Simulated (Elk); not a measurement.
TaIn2Se2, 5 atoms in the cell. The cell holds a slab with vacuum, 5 atoms: a = 3.441 Å, b = 3.441 Å, c = 24.348 Å, α = 90.00°, β = 90.00°, γ = 120.00°.  The cell isn't the ideal one: the (0 0 1) slab of TaInSe2, cut from the database cell, not relaxed.

* Program: Elk 11.2.3 (patched build)
* Task: single point
* Functional: PBE
* Potentials or basis: APW+lo
* rgkmax: 8
* k mesh: 6 × 6 × 1
* Occupations: fermi-dirac, width 0.05 eV
* Spin: no spin polarisation
* tasks: [0, 33, 43, 53]
* Muffin-tin radii: Se 2.11, In 2.29, Ta 2.46 bohr
* gmaxvr: 14
* lmaxapw: 9
* lmaxo: 8
* nrmtscf: 1.5
* nempty: 8
* epspot: 1e-06
* epsengy: 1e-05
* maxscl: 120
* tforce: yes
* tshift: no

Potentials or basis: APW+lo.

Run with:

```console
$ OMP_NUM_THREADS=8 elk
```

Hardware: 8 threads of Arm Neoverse N1, on a shared host.

Estimate the wall time of this run.

It took 4.6 min on 8 threads of Arm Neoverse N1, on a shared host, peak memory 1.3 GiB. Counts: scf iterations 22, k points 10, basis 1409.
